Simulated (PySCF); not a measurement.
# C7H4F4: NMR shifts and electronic excitations in gas and solvents, part 2 of 2

PySCF 2.14.0. Atoms count from 0. The steps go on from the part before.

## Step 8: Excited states and response: wB97X-D/def2-SVPD in benzene

Job settings and geometry (Å):

```
{"job": {"kind": "uv", "xc": "wB97X-D", "basis": "def2-SVPD", "solvent": "benzene", "nstates": 6, "ntriplets": 0}, "charge": 0, "multiplicity": 1}
F     -1.710582     2.587775    -0.008916
C     -1.210801     1.356407    -0.004253
C     -2.077111     0.270840     0.024842
C     -1.541930    -1.016161     0.025071
C     -0.163509    -1.208807    -0.002844
C      0.684931    -0.099759    -0.028029
C      2.174562    -0.313051    -0.013438
F      2.592770    -0.711650     1.192444
F      2.843146     0.800935    -0.317756
F      2.540861    -1.256590    -0.885243
C      0.168516     1.193300    -0.030802
H     -3.154007     0.447160     0.044470
H     -2.212053    -1.878205     0.045002
H      0.255322    -2.216594    -0.008576
H      0.818904     2.067870    -0.057401
```

Level: TDDFT wB97X-D/def2-SVPD, vertical, IEF-PCM benzene (non-equilibrium linear response), core orbitals frozen in the response.

Standard output:

```text
coarse grid: 14432 points
cycle   1  E = -667.5937517358  dE =  2.328e+00  |g| = 9.822e-01  |ddm| = 9.994e+00
cycle   2  E = -667.5894091413  dE =  4.343e-03  |g| = 1.090e+00  |ddm| = 3.359e+00
cycle   3  E = -667.7765320601  dE = -1.871e-01  |g| = 7.032e-02  |ddm| = 1.866e+00
cycle   4  E = -667.7773719856  dE = -8.399e-04  |g| = 3.169e-02  |ddm| = 2.578e-01
cycle   5  E = -667.7776034141  dE = -2.314e-04  |g| = 8.096e-03  |ddm| = 1.485e-01
cycle   6  E = -667.7776198920  dE = -1.648e-05  |g| = 2.020e-03  |ddm| = 3.276e-02
cycle   7  E = -667.7776211590  dE = -1.267e-06  |g| = 5.785e-04  |ddm| = 1.164e-02
final grid: 146360 points
cycle   8  E = -667.8657040917  dE = -1.615e-04  |g| = 8.770e-03  |ddm| = 3.797e-01
cycle   9  E = -667.8657066744  dE = -2.583e-06  |g| = 9.105e-03  |ddm| = 4.885e-02
cycle  10  E = -667.8657186495  dE = -1.198e-05  |g| = 7.116e-04  |ddm| = 1.195e-02
cycle  11  E = -667.8657187616  dE = -1.121e-07  |g| = 4.208e-04  |ddm| = 4.998e-03
cycle  12  E = -667.8657187987  dE = -3.714e-08  |g| = 8.012e-05  |ddm| = 2.034e-03
cycle  13  E = -667.8657188007  dE = -1.947e-09  |g| = 3.185e-05  |ddm| = 4.173e-04
cycle  14  E = -667.8657188011  dE = -4.331e-10  |g| = 8.665e-06  |ddm| = 1.805e-04
converged SCF energy = -667.8657188011

Static polarisability (au): isotropic 92.600, principal 59.999 104.111 113.690

Singlet excitations
state   eV       nm        f      main configurations
  1   5.3397    232.2   0.03724   H->L 0.70, H-1->L+1 0.23
  2   6.1267    202.4   0.01437   H-1->L 0.47, H->L+1 0.46
  3   6.8822    180.2   0.80898   H->L+1 0.49, H-1->L 0.47
  4   6.9585    178.2   0.66311   H-1->L+1 0.73, H->L 0.22
  5   7.7035    160.9   0.00067   H->L+2 0.75
  6   7.8127    158.7   0.00625   H-2->L 0.96
```

Run time: 55 s. Hardware: 1 thread, shared host.

Key values: HOMO -9.43 eV, LUMO 0.57 eV; lowest singlet 5.34 eV.

## Step 9: TDDFT and polarisability: wB97X-D/def2-SVPD in chloroform

Settings changed since step 8:

```diff
@@ -1,2 +1,2 @@
-{"job": {"kind": "uv", "xc": "wB97X-D", "basis": "def2-SVPD", "solvent": "benzene", "nstates": 6, "ntriplets": 0}, "charge": 0, "multiplicity": 1}
+{"job": {"kind": "uv", "xc": "wB97X-D", "basis": "def2-SVPD", "solvent": "chloroform", "nstates": 6, "ntriplets": 0}, "charge": 0, "multiplicity": 1}
 F     -1.710582     2.587775    -0.008916
```

Method: TDDFT wB97X-D/def2-SVPD, vertical, IEF-PCM chloroform (non-equilibrium linear response), core orbitals frozen in the response.

Standard output:

```text
coarse grid: 14432 points
cycle   1  E = -667.5959946699  dE =  2.326e+00  |g| = 9.795e-01  |ddm| = 1.001e+01
cycle   2  E = -667.5940352795  dE =  1.959e-03  |g| = 1.080e+00  |ddm| = 3.397e+00
cycle   3  E = -667.7780759641  dE = -1.840e-01  |g| = 6.908e-02  |ddm| = 1.863e+00
cycle   4  E = -667.7788972658  dE = -8.213e-04  |g| = 3.053e-02  |ddm| = 2.637e-01
cycle   5  E = -667.7791114165  dE = -2.142e-04  |g| = 7.601e-03  |ddm| = 1.524e-01
cycle   6  E = -667.7791261703  dE = -1.475e-05  |g| = 1.931e-03  |ddm| = 3.356e-02
cycle   7  E = -667.7791274097  dE = -1.239e-06  |g| = 5.812e-04  |ddm| = 1.318e-02
final grid: 146360 points
cycle   8  E = -667.8672076101  dE = -1.616e-04  |g| = 8.750e-03  |ddm| = 3.822e-01
cycle   9  E = -667.8672103848  dE = -2.775e-06  |g| = 9.035e-03  |ddm| = 5.038e-02
cycle  10  E = -667.8672221362  dE = -1.175e-05  |g| = 7.062e-04  |ddm| = 1.182e-02
cycle  11  E = -667.8672222517  dE = -1.155e-07  |g| = 4.161e-04  |ddm| = 5.423e-03
cycle  12  E = -667.8672222890  dE = -3.730e-08  |g| = 7.714e-05  |ddm| = 2.172e-03
cycle  13  E = -667.8672222909  dE = -1.955e-09  |g| = 3.387e-05  |ddm| = 4.479e-04
cycle  14  E = -667.8672222914  dE = -4.718e-10  |g| = 8.892e-06  |ddm| = 1.944e-04
converged SCF energy = -667.8672222914

Static polarisability (au): isotropic 100.417, principal 65.322 113.815 122.114

Singlet excitations
state   eV       nm        f      main configurations
  1   5.3458    231.9   0.03534   H->L 0.70, H-1->L+1 0.23
  2   6.1320    202.2   0.01446   H-1->L 0.47, H->L+1 0.45
  3   6.9016    179.6   0.79790   H->L+1 0.49, H-1->L 0.46
  4   6.9791    177.7   0.64874   H-1->L+1 0.73, H->L 0.22
  5   7.6829    161.4   0.00090   H->L+2 0.73, H->L+3 0.11
  6   7.8006    158.9   0.00581   H-2->L 0.96
```

Wall time 54 s (1 thread, shared host).

This run: HOMO -9.39 eV, LUMO 0.62 eV; lowest singlet 5.35 eV.

## Step 10: Run by run: NMR shifts

Shifts (ppm) of some atoms, chosen among heavy atoms and hydrogens apart, means over like atoms, with basis size and wall time (the measured row can stand on another reference than the computed rows):

| run | C5 | C6 | C2 | H12 | H13 | F7 | F0 | functions | time |
| --- | --- | --- | --- | --- | --- | --- | --- | --- | --- |
| PBE0/pcSseg-1 in benzene | 139.4 | 128.9 | 124.9 | 7.78 | 7.68 | -76.3 | -110.3 | 207 | 29 s |
| PBE0/pcSseg-1 in chloroform | 139.3 | 129.3 | 125.6 | 7.87 | 7.75 | -75.9 | -111.0 | 207 | 29 s |
| WP04/pcSseg-1 in chloroform | 138.5 | 134.4 | 126.4 | 7.56 | 7.50 | -73.7 | -114.5 | 207 | 28 s |
| wB97X-D/pcSseg-1 in chloroform | 140.9 | 129.3 | 126.9 | 7.89 | 7.78 | -68.9 | -109.8 | 207 | 34 s |
| measured | – | – | – | – | – | – | -111.3 | – | – |

Measured: G. Saielli, R. Bini, A. Bagno, Computational 19F NMR. 2. Organic compounds, RSC Adv. 2014, ESI (exp. from Berger-Braun-Kalinowski 1994 and Everett 1995).

## Step 11: Comparing the runs: electronic excitations

Excitations and ground-state properties, with basis size and wall time:

| run | lowest singlet (eV) | brightest (eV) | f | gap (eV) | α (Å³) | μ (D) | functions | time |
| --- | --- | --- | --- | --- | --- | --- | --- | --- |
| wB97X-D/def2-SVPD | 5.35 | 7.09 | 0.642 | 9.99 | 12.02 | 2.36 | 264 | 68 s |
| wB97X-D/def2-SVPD in benzene | 5.34 | 6.88 | 0.809 | 10.00 | 13.72 | 2.64 | 264 | 55 s |
| wB97X-D/def2-SVPD in chloroform | 5.35 | 6.90 | 0.798 | 10.00 | 14.88 | 2.79 | 264 | 54 s |

The continuum's effect on the ground state:

| solvent | ε | polarisation energy (Eh) | μ (D) |
| --- | --- | --- | --- |
| benzene | 2.27 | -0.0028 | 2.64 |
| chloroform | 4.71 | -0.0045 | 2.79 |

## Step 12: Summary of results

This closing draws on all 2 parts.

| quantity | value |
| --- | --- |
| point group | C1 |
| rotational constants (main isotopes) | 2.13, 0.73, 0.60 GHz |
| ¹³C shifts against TMS (PBE0/pcSseg-1, benzene) | 170.2, 139.4, 137.5, 128.9, 127.8, 124.9, 118.7 ppm |
| ¹H shifts against TMS (PBE0/pcSseg-1, benzene) | 7.78, 7.68, 7.61, 7.48 ppm |
| ¹⁹F shifts against CFCl3 (PBE0/pcSseg-1, benzene, means over atoms taken as alike) | -76.3, -110.3 ppm |
| measured, and computed on the same scale | F0 δ -111.3, -110.3 ppm |
| lowest singlet (wB97X-D/def2-SVPD) | 5.35 eV (232 nm), f = 0.023 |
| brightest single state of those computed | state 3, 7.09 eV, f = 0.642 |
| range of the shift of F0 (PBE0/pcSseg-1 runs) | -111.0 to -110.3 ppm |
| range of the lowest singlet | 5.34 to 5.35 eV |

Over 10 steps the energy fell by 0.035 eV; of the close pairs, C3–H12 changed most, 1.079 to 1.092 Å. The one measured ¹⁹F shift is missed by +1.0 ppm (computed less measured, unscaled). Vibration and temperature are missing from the calculation, and it holds one conformer, so part of the miss against the measured shifts is not the functional's. NICS(1)zz of -28 ppm above the planar ring from C1 marks a diatropic (aromatic) ring current. The lowest singlet, at 5.35 eV, is HOMO→LUMO 0.68, HOMO−1→LUMO+1 0.25 and is weak; of the 6 states computed, the strongest absorption comes from state 3 at 7.09 eV. At one level, PBE0/pcSseg-1: In ppm, F0 moves most: its shift spreads over 0.8 ppm, from -111.0 (PBE0/pcSseg-1 in chloroform) to -110.3 (PBE0/pcSseg-1 in benzene). The lowest singlet runs from 5.34 eV (wB97X-D/def2-SVPD in benzene) to 5.35 eV (wB97X-D/def2-SVPD), while the orbital gap spans 9.99 to 10.00 eV. The lowest state need not be the same one in every run. The continuum holds electrostatics alone: no hydrogen bonds to the solvent, and the gas-phase geometry is kept.
